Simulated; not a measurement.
# CH9N3Si: single points with varied inputs, part 2 of 2

Gaussian basis; the settings change from run to run.

## 7. revPBE0/cc-pVTZ

Options: unrestricted orbitals, density fitting with def2-universal-jkfit, a grid of angular degree 23, high accuracy, the search for lower states set to light.

in.yaml

```yaml
crystal:
  periodic: [false, false, false]
  atoms:
    - {symbol: N, position_ang: [0.269203, -0.983440, 1.758880]}
    - {symbol: C, position_ang: [0.891540, 0.160405, 1.073536]}
    - {symbol: Si, position_ang: [0.101660, 0.595240, -0.579371]}
    - {symbol: N, position_ang: [0.374475, -0.782601, -1.574550]}
    - {symbol: N, position_ang: [-1.595536, 0.829896, -0.554672]}
    - {symbol: H, position_ang: [0.194737, -1.764108, 1.115428]}
    - {symbol: H, position_ang: [-0.682258, -0.745172, 2.015073]}
    - {symbol: H, position_ang: [0.855065, 1.027274, 1.741818]}
    - {symbol: H, position_ang: [1.961137, -0.048678, 0.944047]}
    - {symbol: H, position_ang: [0.647236, 1.900643, -1.068910]}
    - {symbol: H, position_ang: [-0.069931, -0.836276, -2.477249]}
    - {symbol: H, position_ang: [1.280064, -1.223727, -1.592110]}
    - {symbol: H, position_ang: [-1.999703, 1.745069, -0.458712]}
    - {symbol: H, position_ang: [-2.240489, 0.096378, -0.314606]}
basis:
  gaussian: {orbitals: cc-pVTZ, fitting: {mean_field: def2-universal-jkfit}, final_grid: {core_spheres: 8, valence_spheres: 7, degree: 23}}
magnetization: {spin_polarized: true, initial_magnetization: 0}
hamiltonian: {xc: {name: revPBE0}}
accuracy: high
scf: {lower_state_search: light}
```

Started as:

```bash
> dft run in.yaml --threads 4 --pin off --events-out ev --progress --plain --max-ram 10444MiB
```

The log of the run, shortened:

```text
Functional definition: revPBE0
  name "revPBE0"
  cite "Zhang & Yang, Phys. Rev. Lett. 80, 890 (1998) doi:10.1103/PhysRevLett.80.890"
  cite "Adamo & Barone, J. Chem. Phys. 110, 6158 (1999) doi:10.1063/1.478522"
  cite "Perdew, Burke & Ernzerhof, Phys. Rev. Lett. 77, 3865 (1996) doi:10.1103/PhysRevLett.77.3865"
[...]
596 factors; integrals over basis functions are off by at most 1.1e0 eV
[...]
mean field -13531.38087308 eV, -497.2690751864 hartree, gradient 3.9e-8 eV, S^2 0.000000; 0 other end points of the search recorded, 0 dependent functions left out
reference -13531.38087704 eV, -497.2690753318 hartree; 25, 25 occupied and 255, 255 virtual orbitals, 596 factors
Total energy: -13531.38087704 eV, -497.2690753318 hartree
```

Wall time 4 s (4 threads of Arm Neoverse V1, shared host); peak memory 0.54 GiB.

⟨S²⟩ 0.000.

## 8. SPW92/aug-cc-pVTZ

This run has unrestricted orbitals, finite nuclei, the search for lower states set to off.

Changes to in.yaml since step 7:

```diff
@@ -18,6 +18,6 @@
 basis:
-  gaussian: {orbitals: cc-pVTZ, fitting: {mean_field: def2-universal-jkfit}, final_grid: {core_spheres: 8, valence_spheres: 7, degree: 23}}
+  gaussian: {orbitals: aug-cc-pVTZ, nuclear_model: gaussian}
 magnetization: {spin_polarized: true, initial_magnetization: 0}
-hamiltonian: {xc: {name: revPBE0}}
-accuracy: high
-scf: {lower_state_search: light}
+hamiltonian: {xc: {name: SPW92}}
+scf: {lower_state_search: off}
+output: {forces: true}
```

The command is unchanged.

The log of the run, shortened:

```text
Functional definition: SPW92
  name "SPW92"
  cite "Dirac, Proc. Camb. Phil. Soc. 26, 376 (1930) doi:10.1017/S0305004100016108"
  cite "Slater, Phys. Rev. 81, 385 (1951) doi:10.1103/PhysRev.81.385"
  cite "Perdew & Wang, Phys. Rev. B 45, 13244 (1992) doi:10.1103/PhysRevB.45.13244"
[...]
1722 factors; their error is unknown
[...]
mean field -13456.47209436 eV, -494.5162283434 hartree, gradient 2.7e-6 eV, S^2 0.000000; 0 other end points of the search recorded, 0 dependent functions left out
[...]
reference -13456.47216319 eV, -494.5162308728 hartree; 25, 25 occupied and 416, 416 virtual orbitals, 1722 factors
Total energy: -13456.47216319 eV, -494.5162308728 hartree
Atom 0 at     0.269203    -0.983440     1.758880 Å, force     0.481925     0.465527    -0.062964 eV/Å
Atom 1 at     0.891540     0.160405     1.073536 Å, force    -0.338469    -0.364130    -0.039274 eV/Å
[...]
Atom 6 at    -0.682258    -0.745172     2.015073 Å, force    -0.443602     0.107716     0.166767 eV/Å
Atom 7 at     0.855065     1.027274     1.741818 Å, force    -0.007216     0.232932     0.145021 eV/Å
Atom 8 at     1.961137    -0.048678     0.944047 Å, force     0.275163    -0.040235    -0.046546 eV/Å
Atom 9 at     0.647236     1.900643    -1.068910 Å, force     0.050696     0.191438    -0.071369 eV/Å
Atom 10 at    -0.069931    -0.836276    -2.477249 Å, force    -0.248697    -0.027117    -0.425310 eV/Å
Atom 11 at     1.280064    -1.223727    -1.592110 Å, force     0.436890    -0.224503     0.027861 eV/Å
Atom 12 at    -1.999703     1.745069    -0.458712 Å, force    -0.176699     0.464752     0.026609 eV/Å
Atom 13 at    -2.240489     0.096378    -0.314606 Å, force    -0.306543    -0.400789     0.119132 eV/Å
Dipole moment:    -0.201389     0.004367    -0.243419 e Å
Checks for a lower state left out: stability, starts, cluster_reference, orbital_swaps, neighbouring_geometries, increment
```

It took 5.5 s on 4 threads of Arm Neoverse V1, shared host; peak memory 1.1 GiB.

Largest force 0.673 eV/Å, dipole 1.52 D, ⟨S²⟩ 0.000.

## 9. r2SCAN/pcseg-2

This run has density fitting with def2-universal-jkfit, relativity set to none.

Changes to in.yaml since step 8:

```diff
@@ -18,6 +18,4 @@
 basis:
-  gaussian: {orbitals: aug-cc-pVTZ, nuclear_model: gaussian}
-magnetization: {spin_polarized: true, initial_magnetization: 0}
-hamiltonian: {xc: {name: SPW92}}
-scf: {lower_state_search: off}
+  gaussian: {orbitals: pcseg-2, fitting: {mean_field: def2-universal-jkfit}}
+hamiltonian: {xc: {name: r2SCAN}, pseudopotentials: {relativity: none}}
 output: {forces: true}
```

The command is unchanged.

The log of the run, shortened:

```text
Functional definition: r2SCAN
  name "r2SCAN"
  cite "Furness, Kaplan, Ning, Perdew & Sun, J. Phys. Chem. Lett. 11, 8208 (2020) doi:10.1021/acs.jpclett.0c02405"
  cite "Furness, Kaplan, Ning, Perdew & Sun, J. Phys. Chem. Lett. 11, 9248 (2020) doi:10.1021/acs.jpclett.0c03077"
  parent r2scan
[...]
596 factors; integrals over basis functions are off by at most 1.2e0 eV
[...]
mean field -13531.96149855 eV, -497.2904127789 hartree, gradient 2.8e-5 eV, S^2 0.000000; 0 other end points of the search recorded, 0 dependent functions left out
[...]
reference -13531.96151500 eV, -497.2904133833 hartree; 25, 25 occupied and 255, 255 virtual orbitals, 596 factors
Total energy: -13531.96151500 eV, -497.2904133833 hartree
Atom 0 at     0.269203    -0.983440     1.758880 Å, force    -0.083343    -0.198350     0.128801 eV/Å
[...]
Atom 4 at    -1.595536     0.829896    -0.554672 Å, force     0.019858     0.010116    -0.009170 eV/Å
Atom 5 at     0.194737    -1.764108     1.115428 Å, force    -0.010942    -0.007059     0.007258 eV/Å
Atom 6 at    -0.682258    -0.745172     2.015073 Å, force    -0.011808    -0.005458    -0.000546 eV/Å
Atom 7 at     0.855065     1.027274     1.741818 Å, force     0.009701    -0.028099     0.001279 eV/Å
Atom 8 at     1.961137    -0.048678     0.944047 Å, force    -0.010720    -0.002682     0.017345 eV/Å
Atom 9 at     0.647236     1.900643    -1.068910 Å, force    -0.010297    -0.017572     0.006817 eV/Å
Atom 10 at    -0.069931    -0.836276    -2.477249 Å, force     0.018080    -0.022577    -0.017096 eV/Å
Atom 11 at     1.280064    -1.223727    -1.592110 Å, force    -0.000821    -0.020070    -0.026046 eV/Å
Atom 12 at    -1.999703     1.745069    -0.458712 Å, force    -0.032883    -0.011754     0.008515 eV/Å
Atom 13 at    -2.240489     0.096378    -0.314606 Å, force    -0.028537     0.008242     0.004933 eV/Å
Dipole moment:    -0.219125    -0.000876    -0.247393 e Å
```

It took 4.3 s on 4 threads of Arm Neoverse V1, shared host; peak memory 0.41 GiB.

Largest force 0.283 eV/Å, dipole 1.59 D.

## 10. LC-wPBE/aug-pcseg-2

Changes to in.yaml since step 9:

```diff
@@ -18,4 +18,4 @@
 basis:
-  gaussian: {orbitals: pcseg-2, fitting: {mean_field: def2-universal-jkfit}}
-hamiltonian: {xc: {name: r2SCAN}, pseudopotentials: {relativity: none}}
+  gaussian: {orbitals: aug-pcseg-2}
+hamiltonian: {xc: {name: LC-wPBE}}
 output: {forces: true}
```

Same command.

The log of the run, shortened:

```text
Functional definition: LC-wPBE
  name "LC-wPBE"
  cite "Vydrov & Scuseria, J. Chem. Phys. 125, 234109 (2006) doi:10.1063/1.2409292"
  cite "Heyd & Scuseria, J. Chem. Phys. 120, 7274 (2004) doi:10.1063/1.1668634"
  cite "Ernzerhof & Perdew, J. Chem. Phys. 109, 3313 (1998) doi:10.1063/1.476928"
  cite "Perdew, Burke & Ernzerhof, Phys. Rev. Lett. 77, 3865 (1996) doi:10.1103/PhysRevLett.77.3865"
  parent pbe
[...]
1643 factors; their error is unknown
1005 factors; integrals over basis functions are off by at most 2.4e-5 eV
[...]
mean field -13530.44090086 eV, -497.2345318443 hartree, gradient 6.5e-5 eV, S^2 0.000000; 0 other end points of the search recorded, 0 dependent functions left out
[...]
reference -13530.44090087 eV, -497.2345318447 hartree; 25, 25 occupied and 416, 416 virtual orbitals, 1643 factors
Total energy: -13530.44090087 eV, -497.2345318447 hartree
[...]
Atom 4 at    -1.595536     0.829896    -0.554672 Å, force    -0.024207     0.027943     0.077974 eV/Å
Atom 5 at     0.194737    -1.764108     1.115428 Å, force     0.032514     0.042141     0.107505 eV/Å
Atom 6 at    -0.682258    -0.745172     2.015073 Å, force     0.110834    -0.039899     0.038798 eV/Å
Atom 7 at     0.855065     1.027274     1.741818 Å, force     0.008594    -0.069986    -0.052210 eV/Å
Atom 8 at     1.961137    -0.048678     0.944047 Å, force    -0.102580     0.027593     0.003044 eV/Å
Atom 9 at     0.647236     1.900643    -1.068910 Å, force    -0.000205    -0.098272     0.034887 eV/Å
Atom 10 at    -0.069931    -0.836276    -2.477249 Å, force     0.007307    -0.014839     0.060578 eV/Å
Atom 11 at     1.280064    -1.223727    -1.592110 Å, force    -0.058058     0.002095     0.013416 eV/Å
Atom 12 at    -1.999703     1.745069    -0.458712 Å, force     0.010929    -0.039455    -0.016594 eV/Å
Atom 13 at    -2.240489     0.096378    -0.314606 Å, force     0.028845     0.031455    -0.032837 eV/Å
Dipole moment:    -0.207398     0.031055    -0.267974 e Å
```

It took 12 s on 4 threads of Arm Neoverse V1, shared host; peak memory 1.9 GiB.

Largest force 0.252 eV/Å, dipole 1.63 D.

## 11. The runs in one table

| level | charge | multiplicity | geometry | functions | energy (eV) | time |
| --- | --- | --- | --- | --- | --- | --- |
| wB97X/cc-pVTZ | 0 | 3 | scaled, point charge | 280 | -13524.712 | 22 s |
| SPW92/def2-SVP | 0 | 1 | relaxed | 119 | -13446.487 | 3.4 s |
| PBEsol/cc-pVTZ | -1 | 2 | relaxed | 280 | -13485.720 | 13 s |
| PBE-QIDH/aug-cc-pVDZ | 1 | 2 | relaxed | 200 | -13510.844 | 9 s |
| BLYP/cc-pVTZ-DK | 0 | 1 | scaled | 280 | -13549.992 | 2.5 s |
| revPBE0/cc-pVTZ | 0 | 1 | relaxed | 280 | -13531.381 | 4 s |
| SPW92/aug-cc-pVTZ | 0 | 1 | relaxed | 441 | -13456.472 | 5.5 s |
| r2SCAN/pcseg-2 | 0 | 1 | relaxed | 280 | -13531.962 | 4.3 s |
| LC-wPBE/aug-pcseg-2 | 0 | 1 | relaxed | 441 | -13530.441 | 12 s |

## 12. Outcome

The summary covers parts 1 to 2.

```
                                         quantity                   value
                                             runs                       9
                                         quickest  BLYP/cc-pVTZ-DK, 2.5 s
                                          slowest     wB97X/cc-pVTZ, 22 s
spread of total energies, same state and geometry                 85.5 eV
                  dipole, same state and geometry          1.52 to 1.80 D
```

**Reading.** wB97X/cc-pVTZ took 9 times as long as BLYP/cc-pVTZ-DK. The jobs differ in tasks and options as well as level. Total energies at one charge and spin differ by 85 eV between levels, so only differences within one level mean anything. At the PBE0-D4/def2-TZVP geometry and in the same state, runs without warnings or point charges leave forces up to 1.03 eV/Å (SPW92/def2-SVP). At that geometry and state the dipole changes by 18 % between the lowest and highest value.
